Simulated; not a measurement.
# CH₅BGeO: one molecule under many settings

Aim: run CH₅BGeO under a spread of inputs, and see what each costs and gives.

Program: an electronic-structure code, Gaussian basis. Level of theory: the settings change from run to run. These are calculated values, not measurements.

**1. The molecule**

The structure was relaxed beforehand with PBE0-D4 in a triple-zeta def2 set.

9 atoms, charge 0, spin multiplicity 1.

Atoms are counted from 1 here; the program's logs count them from 0.

Bond lengths: B1–Ge2 2.001 Å, B1–H5 1.192 Å, B1–H6 1.192 Å, Ge2–C3 1.948 Å, Ge2–O4 1.862 Å, Ge2–H7 1.529 Å, C3–O4 1.384 Å, C3–H8 1.091 Å, C3–H9 1.092 Å. Angles: Ge2–B1–H5 117.6°, Ge2–B1–H6 121.3°, H5–B1–H6 120.9°, B1–Ge2–C3 117.8°, B1–Ge2–O4 113.1°, B1–Ge2–H7 128.6°, C3–Ge2–O4 42.5°, C3–Ge2–H7 113.2°, O4–Ge2–H7 108.0°, Ge2–C3–O4 65.4°, Ge2–C3–H8 118.9°, Ge2–C3–H9 115.7°, O4–C3–H8 116.4°, O4–C3–H9 116.4°, H8–C3–H9 115.0°, Ge2–O4–C3 72.0°.

**2. B3LYP/x2c-TZVPPall**

Set apart from the defaults: multiplicity 3, restricted open-shell orbitals, coordinates scaled by 0.92, a point charge of 1.00 e beside it, D3(BJ) dispersion, the search for lower states set to full.

Contents of in.yaml:

```yaml
crystal:
  periodic: [false, false, false]
  atoms:
    - {symbol: B, position_ang: [-0.583681, 1.609970, -0.078796]}
    - {symbol: Ge, position_ang: [0.587146, 0.227141, 0.246403]}
    - {symbol: C, position_ang: [0.083194, -1.424418, -0.231943]}
    - {symbol: O, position_ang: [-0.158912, -1.127931, 0.982559]}
    - {symbol: H, position_ang: [-1.655363, 1.379036, -0.082101]}
    - {symbol: H, position_ang: [-0.223464, 2.615816, -0.326713]}
    - {symbol: H, position_ang: [1.917379, 0.290784, 0.699033]}
    - {symbol: H, position_ang: [-0.713214, -1.534311, -0.832108]}
    - {symbol: H, position_ang: [0.828244, -2.078685, -0.392158]}
basis:
  gaussian: {orbitals: x2c-TZVPPall, point_charges: [{charge: 1.00, position_ang: [5.354, 0.436, 0.046]}]}
magnetization: {spin_polarized: false, initial_magnetization: 2}
hamiltonian: {xc: {name: B3LYP}, dispersion: d3bj}
scf: {lower_state_search: full}
```

The run is started by

```sh
> dft run in.yaml --threads 2 --pin off --events-out ev --progress --plain --max-ram 4352MiB
```

Standard output:

```text
Functional definition: B3LYP
  name "B3LYP"
  cite "Stephens, Devlin, Chabalowski & Frisch, J. Phys. Chem. 98, 11623 (1994) doi:10.1021/j100096a001"
  cite "Becke, Phys. Rev. A 38, 3098 (1988) doi:10.1103/PhysRevA.38.3098"
  cite "Lee, Yang & Parr, Phys. Rev. B 37, 785 (1988) doi:10.1103/PhysRevB.37.785"
  cite "Vosko, Wilk & Nusair, Can. J. Phys. 58, 1200 (1980) doi:10.1139/p80-159"
  parameter a0 = 0.2
  parameter ax = 0.72
  parameter ac = 0.81
  exchange = (1 - a0 - ax)*slater_x + ax*b88_x + a0*exact_x
  correlation = (1 - ac)*vwn_rpa_c + ac*lyp_c
1213 factors; their error is unknown
mean field evaluation 1: about -60943.6865 eV, gradient 5.9e1 eV
mean field evaluation 2: about -60927.6801 eV, gradient 8.5e1 eV
mean field evaluation 4: about -60951.4829 eV, gradient 5.9e0 eV
mean field evaluation 8: about -60951.5849 eV, gradient 1.0e-1 eV
mean field evaluation 16: about -60951.6995 eV, gradient 9.2e-4 eV
mean field evaluation 32: about -60943.5036 eV, gradient 5.3e1 eV
mean field evaluation 64: about -60810.4459 eV, gradient 2.0e2 eV
mean field evaluation 96: about -60951.4594 eV, gradient 7.4e0 eV
mean field evaluation 128: about -60951.6994 eV, gradient 3.2e-1 eV
mean field evaluation 160: about -60818.5429 eV, gradient 2.0e2 eV
mean field evaluation 192: about -60951.5832 eV, gradient 6.5e-1 eV
mean field evaluation 224: about -60951.6995 eV, gradient 7.7e-5 eV
mean field -60951.69950089 eV, -2239.9336421120 hartree, gradient 2.6e-5 eV, S^2 2.000000; 8 other end points of the search recorded, 0 dependent functions left out
reference -60951.69976682 eV, -2239.9336518846 hartree; 29, 27 occupied and 182, 184 virtual orbitals, 1213 factors
Total energy: -60951.99825266 eV, -2239.9446210370 hartree
Relativity: scalar
```

It took 47 s on 2 threads of Arm Neoverse V1, shared host; peak memory 0.85 GiB.

**3. r2SCAN/aug-cc-pVTZ**

Contents of in.yaml:

```yaml
crystal:
  periodic: [false, false, false]
  atoms:
    - {symbol: B, position_ang: [-0.634436, 1.749968, -0.085648]}
    - {symbol: Ge, position_ang: [0.638202, 0.246893, 0.267830]}
    - {symbol: C, position_ang: [0.090428, -1.548280, -0.252112]}
    - {symbol: O, position_ang: [-0.172730, -1.226011, 1.067998]}
    - {symbol: H, position_ang: [-1.799308, 1.498952, -0.089240]}
    - {symbol: H, position_ang: [-0.242896, 2.843279, -0.355123]}
    - {symbol: H, position_ang: [2.084107, 0.316070, 0.759819]}
    - {symbol: H, position_ang: [-0.775232, -1.667730, -0.904465]}
    - {symbol: H, position_ang: [0.900265, -2.259440, -0.426259]}
basis:
  gaussian: {orbitals: aug-cc-pVTZ}
hamiltonian: {xc: {name: r2SCAN}}
output: {forces: true}
```

Launched as before.

Standard output:

```text
Functional definition: r2SCAN
  name "r2SCAN"
  cite "Furness, Kaplan, Ning, Perdew & Sun, J. Phys. Chem. Lett. 11, 8208 (2020) doi:10.1021/acs.jpclett.0c02405"
  cite "Furness, Kaplan, Ning, Perdew & Sun, J. Phys. Chem. Lett. 11, 9248 (2020) doi:10.1021/acs.jpclett.0c03077"
  parent r2scan
  parameter k0 = 0.174
  parameter k1 = 0.065
  parameter a1 = 4.9479
  exchange = r2scan_x(k0 = k0, k1 = k1, a1 = a1)
  correlation = r2scan_c
1406 factors; their error is unknown
mean field evaluation 1: about -60347.3215 eV, gradient 7.0e1 eV
mean field evaluation 2: about -60229.0376 eV, gradient 2.0e2 eV
mean field evaluation 4: about -60357.6627 eV, gradient 1.7e1 eV
mean field evaluation 8: about -60358.1447 eV, gradient 1.9e-1 eV
mean field evaluation 16: about -60358.1172 eV, gradient 8.3e-3 eV
mean field -60358.11724467 eV, -2218.1198965405 hartree, gradient 4.2e-5 eV, S^2 0.000000; 0 other end points of the search recorded, 0 dependent functions left out
the calculation of the forces begins
reference -60358.11726528 eV, -2218.1198972978 hartree; 28, 28 occupied and 284, 284 virtual orbitals, 1406 factors
Total energy: -60358.11726528 eV, -2218.1198972978 hartree
Atom 0 at    -0.634436     1.749968    -0.085648 Å, force     0.033351    -0.042884     0.002011 eV/Å
Atom 1 at     0.638202     0.246893     0.267830 Å, force     0.061881     0.371979    -0.030960 eV/Å
Atom 2 at     0.090428    -1.548280    -0.252112 Å, force     0.000408    -0.206763    -0.232748 eV/Å
Atom 3 at    -0.172730    -1.226011     1.067998 Å, force    -0.086757    -0.058905     0.257601 eV/Å
Atom 4 at    -1.799308     1.498952    -0.089240 Å, force     0.044262    -0.001995    -0.003513 eV/Å
Atom 5 at    -0.242896     2.843279    -0.355123 Å, force    -0.005132    -0.051429     0.017922 eV/Å
Atom 6 at     2.084107     0.316070     0.759819 Å, force    -0.062156    -0.046328    -0.023938 eV/Å
Atom 7 at    -0.775232    -1.667730    -0.904465 Å, force    -0.003015     0.018248     0.006417 eV/Å
Atom 8 at     0.900265    -2.259440    -0.426259 Å, force     0.017159     0.018078     0.007209 eV/Å
Dipole moment:     0.151741     0.135298    -0.282753 e Å
```

Run time: 15 s. Hardware: 2 threads of Arm Neoverse V1, shared host; peak memory 0.5 GiB.

Largest force 0.378 eV/Å, dipole 1.67 D.

**4. B3LYP5/x2c-TZVPPall**

This run has high accuracy, the search for lower states set to light.

in.yaml, as its differences from that of step 3:

```diff
@@ -13,4 +13,6 @@
 basis:
-  gaussian: {orbitals: aug-cc-pVTZ}
-hamiltonian: {xc: {name: r2SCAN}}
+  gaussian: {orbitals: x2c-TZVPPall}
+hamiltonian: {xc: {name: B3LYP5}}
+accuracy: high
+scf: {lower_state_search: light}
 output: {forces: true}
```

Same command.

Standard output:

```text
Functional definition: B3LYP5
  name "B3LYP5"
  cite "Stephens, Devlin, Chabalowski & Frisch, J. Phys. Chem. 98, 11623 (1994) doi:10.1021/j100096a001"
  cite "Becke, Phys. Rev. A 38, 3098 (1988) doi:10.1103/PhysRevA.38.3098"
  cite "Lee, Yang & Parr, Phys. Rev. B 37, 785 (1988) doi:10.1103/PhysRevB.37.785"
  cite "Vosko, Wilk & Nusair, Can. J. Phys. 58, 1200 (1980) doi:10.1139/p80-159"
  parameter a0 = 0.2
  parameter ax = 0.72
  parameter ac = 0.81
  exchange = (1 - a0 - ax)*slater_x + ax*b88_x + a0*exact_x
  correlation = (1 - ac)*vwn5_c + ac*lyp_c
3651 factors; integrals over basis functions are off by at most 3.0e-8 eV
mean field evaluation 1: about -60940.9267 eV, gradient 6.7e1 eV
mean field evaluation 2: about -60839.3692 eV, gradient 1.8e2 eV
mean field evaluation 4: about -60950.1443 eV, gradient 1.2e1 eV
mean field evaluation 8: about -60950.4181 eV, gradient 8.8e-1 eV
mean field evaluation 16: about -60950.5100 eV, gradient 1.9e-4 eV
mean field -60950.51004609 eV, -2239.8899304543 hartree, gradient 2.8e-8 eV, S^2 0.000000; 0 other end points of the search recorded, 0 dependent functions left out
the calculation of the forces begins
reference -60950.51009013 eV, -2239.8899320726 hartree; 28, 28 occupied and 183, 183 virtual orbitals, 3651 factors
Total energy: -60950.51009013 eV, -2239.8899320726 hartree
Relativity: scalar
Atom 0 at    -0.634436     1.749968    -0.085648 Å, force    -0.118708     0.112645    -0.004132 eV/Å
Atom 1 at     0.638202     0.246893     0.267830 Å, force     0.249941     0.525070    -0.112125 eV/Å
Atom 2 at     0.090428    -1.548280    -0.252112 Å, force    -0.011064    -0.327045    -0.281565 eV/Å
Atom 3 at    -0.172730    -1.226011     1.067998 Å, force    -0.178967    -0.208428     0.352686 eV/Å
Atom 4 at    -1.799308     1.498952    -0.089240 Å, force     0.135803     0.018338    -0.005328 eV/Å
Atom 5 at    -0.242896     2.843279    -0.355123 Å, force    -0.017643    -0.131275     0.030744 eV/Å
Atom 6 at     2.084107     0.316070     0.759819 Å, force    -0.063707    -0.027310    -0.008390 eV/Å
Atom 7 at    -0.775232    -1.667730    -0.904465 Å, force     0.062011    -0.002628     0.030813 eV/Å
Atom 8 at     0.900265    -2.259440    -0.426259 Å, force    -0.057665     0.040632    -0.002702 eV/Å
Dipole moment:     0.148128     0.189500    -0.303629 e Å
```

Run time: 28 s. Hardware: 2 threads of Arm Neoverse V1, shared host; peak memory 1.2 GiB.

Largest force 0.592 eV/Å, dipole 1.86 D.

**5. wB97X/def2-mTZVP**

This run has unrestricted orbitals, relativity set to none, high accuracy.

in.yaml, as its differences from that of step 4:

```diff
@@ -13,6 +13,5 @@
 basis:
-  gaussian: {orbitals: x2c-TZVPPall}
-hamiltonian: {xc: {name: B3LYP5}}
+  gaussian: {orbitals: def2-mTZVP}
+magnetization: {spin_polarized: true, initial_magnetization: 0}
+hamiltonian: {xc: {name: wB97X}, pseudopotentials: {relativity: none}}
 accuracy: high
-scf: {lower_state_search: light}
-output: {forces: true}
```

The command is unchanged.

Standard output:

```text
Functional definition: wB97X
  name "wB97X"
  cite "Chai & Head-Gordon, J. Chem. Phys. 128, 084106 (2008) doi:10.1063/1.2834918"
  cite "Becke, J. Chem. Phys. 107, 8554 (1997) doi:10.1063/1.475007"
  parameter omega = 0.3/bohr
  parameter cx = 0.157706
  parameter cx1 = 0.726479
  parameter cx2 = 1.04760
  parameter cx3 = -5.70635
  parameter cx4 = 13.2794
  parameter css1 = -4.33879
  parameter css2 = 18.2308
  parameter css3 = -31.7430
  parameter css4 = 17.2901
  parameter cos1 = 2.37031
  parameter cos2 = -11.3995
  parameter cos3 = 6.58405
  parameter cos4 = -3.78132
  # The coefficients of nought are those of the uniform gas.
  exchange = spin_sum(e_x_unif_sr(omega)*poly(b97_u_x, 1 - cx, cx1, cx2, cx3, cx4)) + cx*exact_x_sr(omega)
      + exact_x_lr(omega)
  correlation = spin_sum(e_c_pw_same_spin*poly(b97_u_same, 1, css1, css2, css3, css4))
      + integral(e_c_pw_opposite_spin*poly(b97_u_opposite, 1, cos1, cos2, cos3, cos4))
2303 factors; integrals over basis functions are off by at most 4.5e-9 eV
418 factors; integrals over basis functions are off by at most 1.9e-9 eV
mean field evaluation 1: about -60353.6442 eV, gradient 3.7e1 eV
mean field evaluation 2: about -60347.8625 eV, gradient 5.6e1 eV
mean field evaluation 4: about -60359.0065 eV, gradient 2.7e0 eV
mean field evaluation 8: about -60359.1344 eV, gradient 1.3e-1 eV
mean field evaluation 16: about -60359.1346 eV, gradient 2.6e-4 eV
mean field -60359.13461060 eV, -2218.1572840486 hartree, gradient 7.6e-8 eV, S^2 0.000000; 0 other end points of the search recorded, 0 dependent functions left out
reference -60359.13460695 eV, -2218.1572839145 hartree; 28, 28 occupied and 85, 85 virtual orbitals, 2303 factors
Total energy: -60359.13460695 eV, -2218.1572839145 hartree
```

Run time: 42 s. Hardware: 2 threads of Arm Neoverse V1, shared host; peak memory 1.2 GiB.

⟨S²⟩ 0.000.

**6. r2SCANh/cc-pVTZ-DK**

Set apart from the defaults: atoms shaken by 0.08 Å, finite nuclei, D3(BJ) dispersion.

Contents of in.yaml:

```yaml
crystal:
  periodic: [false, false, false]
  atoms:
    - {symbol: B, position_ang: [-0.599162, 1.561109, -0.101009]}
    - {symbol: Ge, position_ang: [0.721053, 0.316386, 0.233635]}
    - {symbol: C, position_ang: [0.054657, -1.486222, -0.276975]}
    - {symbol: O, position_ang: [-0.103340, -1.272305, 1.104904]}
    - {symbol: H, position_ang: [-1.840206, 1.549028, 0.184141]}
    - {symbol: H, position_ang: [-0.331686, 2.919843, -0.277992]}
    - {symbol: H, position_ang: [2.145378, 0.216704, 0.739630]}
    - {symbol: H, position_ang: [-0.697420, -1.593538, -0.922314]}
    - {symbol: H, position_ang: [1.008965, -2.342934, -0.359604]}
basis:
  gaussian: {orbitals: cc-pVTZ-DK, nuclear_model: gaussian}
hamiltonian: {xc: {name: r2SCANh}, dispersion: d3bj}
output: {forces: true}
```

Launched as before.

Standard output:

```text
Warning: the engine holds no damping parameters fitted to this dispersion correction and functional, so the run takes those fitted to r2scanh beside the three-body term, which d3bj leaves out (hamiltonian.dispersion, under Limitations)
Functional definition: r2SCANh
  name "r2SCANh"
  cite "Bursch, Neugebauer, Ehlert & Grimme, J. Chem. Phys. 156, 134105 (2022) doi:10.1063/5.0086040"
  cite "Furness, Kaplan, Ning, Perdew & Sun, J. Phys. Chem. Lett. 11, 8208 (2020) doi:10.1021/acs.jpclett.0c02405"
  cite "Furness, Kaplan, Ning, Perdew & Sun, J. Phys. Chem. Lett. 11, 9248 (2020) doi:10.1021/acs.jpclett.0c03077"
  parent r2scan
  parameter a = 0.1
  parameter k0 = 0.174
  parameter k1 = 0.065
  parameter a1 = 4.9479
  exchange = (1 - a)*r2scan_x(k0 = k0, k1 = k1, a1 = a1) + a*exact_x
  correlation = r2scan_c
1248 factors; their error is unknown
mean field evaluation 1: about -60941.5150 eV, gradient 6.0e1 eV
mean field evaluation 2: about -60835.9928 eV, gradient 1.8e2 eV
mean field evaluation 4: about -60949.0911 eV, gradient 1.2e1 eV
mean field evaluation 8: about -60949.4474 eV, gradient 1.1e-1 eV
mean field evaluation 16: about -60949.5432 eV, gradient 8.0e-3 eV
mean field -60949.54315572 eV, -2239.8543978884 hartree, gradient 4.8e-5 eV, S^2 0.000000; 0 other end points of the search recorded, 0 dependent functions left out
the calculation of the forces begins
reference -60949.54316723 eV, -2239.8543983116 hartree; 28, 28 occupied and 175, 175 virtual orbitals, 1248 factors
Total energy: -60949.59007752 eV, -2239.8561222330 hartree
Relativity: scalar
Atom 0 at    -0.599162     1.561109    -0.101009 Å, force    -2.754951     5.550740     0.762913 eV/Å
Atom 1 at     0.721053     0.316386     0.233635 Å, force     0.920307    -3.145628     0.883285 eV/Å
Atom 2 at     0.054657    -1.486222    -0.276975 Å, force     6.857581    -2.343554     4.470573 eV/Å
Atom 3 at    -0.103340    -1.272305     1.104904 Å, force    -0.368644     1.302825    -2.228508 eV/Å
Atom 4 at    -1.840206     1.549028     0.184141 Å, force     1.585510    -0.796485    -0.714883 eV/Å
Atom 5 at    -0.331686     2.919843    -0.277992 Å, force    -0.110776    -2.883754    -0.106173 eV/Å
Atom 6 at     2.145378     0.216704     0.739630 Å, force    -0.163993     0.239666    -0.259974 eV/Å
Atom 7 at    -0.697420    -1.593538    -0.922314 Å, force    -3.252066    -0.427015    -2.196479 eV/Å
Atom 8 at     1.008965    -2.342934    -0.359604 Å, force    -2.712969     2.503205    -0.610754 eV/Å
Dipole moment:     0.221544     0.083297    -0.343074 e Å
```

Wall time 10 s (2 threads of Arm Neoverse V1, shared host); peak memory 0.54 GiB.

Largest force 8.515 eV/Å, dipole 2.00 D.

**7. B3LYP/pcseg-2**

This run has multiplicity 3, restricted open-shell orbitals, D3(BJ) with three-body dispersion.

Contents of in.yaml:

```yaml
crystal:
  periodic: [false, false, false]
  atoms:
    - {symbol: B, position_ang: [-0.634436, 1.749968, -0.085648]}
    - {symbol: Ge, position_ang: [0.638202, 0.246893, 0.267830]}
    - {symbol: C, position_ang: [0.090428, -1.548280, -0.252112]}
    - {symbol: O, position_ang: [-0.172730, -1.226011, 1.067998]}
    - {symbol: H, position_ang: [-1.799308, 1.498952, -0.089240]}
    - {symbol: H, position_ang: [-0.242896, 2.843279, -0.355123]}
    - {symbol: H, position_ang: [2.084107, 0.316070, 0.759819]}
    - {symbol: H, position_ang: [-0.775232, -1.667730, -0.904465]}
    - {symbol: H, position_ang: [0.900265, -2.259440, -0.426259]}
basis:
  gaussian: {orbitals: pcseg-2}
magnetization: {spin_polarized: false, initial_magnetization: 2}
hamiltonian: {xc: {name: B3LYP}, dispersion: d3bjatm}
```

The command is unchanged.

Standard output:

```text
Functional definition: B3LYP
  name "B3LYP"
  cite "Stephens, Devlin, Chabalowski & Frisch, J. Phys. Chem. 98, 11623 (1994) doi:10.1021/j100096a001"
  cite "Becke, Phys. Rev. A 38, 3098 (1988) doi:10.1103/PhysRevA.38.3098"
  cite "Lee, Yang & Parr, Phys. Rev. B 37, 785 (1988) doi:10.1103/PhysRevB.37.785"
  cite "Vosko, Wilk & Nusair, Can. J. Phys. 58, 1200 (1980) doi:10.1139/p80-159"
  parameter a0 = 0.2
  parameter ax = 0.72
  parameter ac = 0.81
  exchange = (1 - a0 - ax)*slater_x + ax*b88_x + a0*exact_x
  correlation = (1 - ac)*vwn_rpa_c + ac*lyp_c
1132 factors; their error is unknown
mean field evaluation 1: about -60352.1902 eV, gradient 5.4e1 eV
mean field evaluation 2: about -60334.1275 eV, gradient 9.4e1 eV
mean field evaluation 4: about -60359.3148 eV, gradient 7.5e0 eV
mean field evaluation 8: about -60359.5394 eV, gradient 1.7e-1 eV
mean field evaluation 16: about -60359.6927 eV, gradient 1.1e-3 eV
mean field evaluation 32: about -60350.7511 eV, gradient 4.5e1 eV
mean field -60359.69267179 eV, -2218.1777924191 hartree, gradient 2.8e-5 eV, S^2 2.000000; 4 other end points of the search recorded, 0 dependent functions left out
reference -60359.69296857 eV, -2218.1778033256 hartree; 29, 27 occupied and 174, 176 virtual orbitals, 1132 factors
Total energy: -60359.97377536 eV, -2218.1881227848 hartree
```

It took 13 s on 2 threads of Arm Neoverse V1, shared host; peak memory 0.71 GiB.

**8. revPBE/def2-SVP**

Options: atoms shaken by 0.08 Å, D4 dispersion.

Contents of in.yaml:

```yaml
crystal:
  periodic: [false, false, false]
  atoms:
    - {symbol: B, position_ang: [-0.684675, 1.701538, -0.160977]}
    - {symbol: Ge, position_ang: [0.627060, 0.350021, 0.306410]}
    - {symbol: C, position_ang: [0.014552, -1.518231, -0.237742]}
    - {symbol: O, position_ang: [-0.085108, -1.366081, 1.075641]}
    - {symbol: H, position_ang: [-1.908444, 1.451299, -0.195097]}
    - {symbol: H, position_ang: [-0.328838, 2.809093, -0.323297]}
    - {symbol: H, position_ang: [2.012720, 0.238934, 0.647469]}
    - {symbol: H, position_ang: [-0.753082, -1.766085, -0.763908]}
    - {symbol: H, position_ang: [1.036253, -2.215079, -0.181601]}
basis:
  gaussian: {orbitals: def2-SVP}
hamiltonian: {xc: {name: revPBE}, dispersion: d4}
output: {forces: true}
```

Launched as before.

Standard output:

```text
Functional definition: revPBE
  name "revPBE"
  cite "Zhang & Yang, Phys. Rev. Lett. 80, 890 (1998) doi:10.1103/PhysRevLett.80.890"
  cite "Perdew, Burke & Ernzerhof, Phys. Rev. Lett. 77, 3865 (1996) doi:10.1103/PhysRevLett.77.3865"
  parameter kappa = 1.245
  parameter beta = 0.06672455060314922
  exchange = pbe_x(kappa = kappa, mu = beta*pi^2/3)
  correlation = pbe_c(beta = beta)
1096 factors; their error is unknown
mean field evaluation 1: about -60330.2928 eV, gradient 6.6e1 eV
mean field evaluation 2: about -60126.4787 eV, gradient 2.4e2 eV
mean field evaluation 4: about -60330.1168 eV, gradient 6.4e1 eV
mean field evaluation 8: about -60341.0133 eV, gradient 5.6e-1 eV
mean field evaluation 16: about -60340.9566 eV, gradient 1.5e-4 eV
mean field -60340.95662138 eV, -2217.4892552664 hartree, gradient 1.8e-5 eV, S^2 0.000000; 0 other end points of the search recorded, 0 dependent functions left out
the calculation of the forces begins
reference -60340.95666276 eV, -2217.4892567871 hartree; 28, 28 occupied and 71, 71 virtual orbitals, 1096 factors
Total energy: -60341.43301081 eV, -2217.5067622548 hartree
Atom 0 at    -0.684675     1.701538    -0.160977 Å, force    -1.541676    -0.399022     0.519526 eV/Å
Atom 1 at     0.627060     0.350021     0.306410 Å, force    -2.176047    -1.202452    -0.200167 eV/Å
Atom 2 at     0.014552    -1.518231    -0.237742 Å, force     9.555043    -0.904328     3.970338 eV/Å
Atom 3 at    -0.085108    -1.366081     1.075641 Å, force    -1.669356     2.340280     2.258246 eV/Å
Atom 4 at    -1.908444     1.451299    -0.195097 Å, force     0.811110    -0.068923    -0.067080 eV/Å
Atom 5 at    -0.328838     2.809093    -0.323297 Å, force     0.393334     0.911990    -0.390798 eV/Å
Atom 6 at     2.012720     0.238934     0.647469 Å, force     2.201958    -0.063907     0.453076 eV/Å
Atom 7 at    -0.753082    -1.766085    -0.763908 Å, force    -5.736852    -1.690603    -4.246330 eV/Å
Atom 8 at     1.036253    -2.215079    -0.181601 Å, force    -1.837514     1.076966    -2.296810 eV/Å
Dipole moment:     0.205813     0.080477    -0.242000 e Å
```

It took 1.4 s on 2 threads of Arm Neoverse V1, shared host; peak memory 0.43 GiB.

Largest force 10.387 eV/Å, dipole 1.57 D.

[end of part 1 of 2]
